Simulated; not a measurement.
# La5N: from a guess to a relaxed structure

Where does this trial cell of La5N go when cell and atoms are let free?

Computed with an electronic-structure code (DFT PBE, scalar-relativistic, plane waves, PAW, unless a step's input says otherwise).

### 1 The system as given

The structure is hexagonal, space group P6/mmm (No. 191). Conventional cell: a = 6.253 Å, b = 6.253 Å, c = 5.198 Å, α = 90.00°, β = 90.00°, γ = 120.00°. La (site symmetry -6m2) is surrounded by 9 La at 3.16 to 3.61 Å and 3 N at 3.61 Å. La (site symmetry mmm) has 8 La at 3.13 to 3.16 Å and 4 N at 4.07 Å as nearest neighbours. N (site symmetry 6/mmm) has 18 La at 3.61 to 4.07 Å as nearest neighbours.

Coordinates:

```xyz
6
Lattice="6.2526 0.0000 0.0000 -3.1263 5.4149 0.0000 0.0000 0.0000 5.1977" Properties=species:S:1:pos:R:3 pbc="T T T"
La    0.0000    3.6100    0.0000
La    3.1263    1.8050    0.0000
La    3.1263    0.0000    2.5989
La    1.5632    2.7075    2.5989
La   -1.5632    2.7075    2.5989
N     0.0000    0.0000    0.0000
```

Recipe of the guess: species swapped into a database cell of TbRh5 (P6/mmm, No. 191), with N on the Tb sites and La on the Rh sites. The dimensions are guesses.

### 2 A first look at the guess

input.yaml

```yaml
crystal:
  lattice:
    - [6.25264102, 0.0, 0.0]
    - [-3.12632051, 5.41494596, 0.0]
    - [0.0, 0.0, 5.1977429]
  atoms:
    - { symbol: La, position: [0.33333333, 0.66666667, 0.0] }
    - { symbol: La, position: [0.66666667, 0.33333333, 0.0] }
    - { symbol: La, position: [0.5, 0.0, 0.5] }
    - { symbol: La, position: [0.5, 0.5, 0.5] }
    - { symbol: La, position: [0.0, 0.5, 0.5] }
    - { symbol: "N", position: [0.0, 0.0, 0.0] }
basis:
  ecutwfc: 420
kpoints:
  mp_grid: { grid: [3, 3, 4] }
hamiltonian:
  xc: pbe
scf:
  occupations: { method: gaussian, width: 0.1 }
  lower_state_search: "off"
output:
  forces: true
  stress: true
  eigenvalues: true
```

On the command line:

```
> dft run input.yaml --threads 1 --pin off --max-ram 2560MiB --backend cpu --events-out ev --progress --plain --runs-dir out
```

Log, cut to the lines that bear on the results:

```text
[...]
SCF converged after 10 iterations
Free energy (F): -31626.155190 eV
[...]
E sigma→0 (E₀):  -31626.118135 eV
Entropy (-TS):   -0.074109 eV (-12.351 meV/atom)
Fermi energy:    11.583768 eV
[...]
--- Forces (eV/Å), atoms counted from 1 ---
  atom   1  La    -0.00000000    -0.00000000     0.00000000
  atom   2  La     0.00000000     0.00000000    -0.00000000
  atom   3  La     0.00000000     0.00000000     0.00000000
  atom   4  La     0.00000000    -0.00000000     0.00000000
  atom   5  La     0.00000000     0.00000000     0.00000000
  atom   6  N      0.00000000    -0.00000000     0.00000000
[...]
--- Stress (GPa, compression-positive) ---
        0.796919      -0.000000      -0.000000
       -0.000000       0.796919       0.000000
       -0.000000       0.000000       9.824655
  P = ⅓ Tr σ = 3.8062 GPa (38.062 kbar)
--- Band table (eV; the first three rows and the last of 9) ---
[...]
```

Wall time 5.5 s (1 thread of Arm Neoverse V1, shared host); peak memory 0.42 GiB.

The probe gives pressure 3.8 GPa, largest force 0.00 eV/Å, gap on this mesh none (metal). The coarse relaxation is skipped.

[end of part 1 of 3]
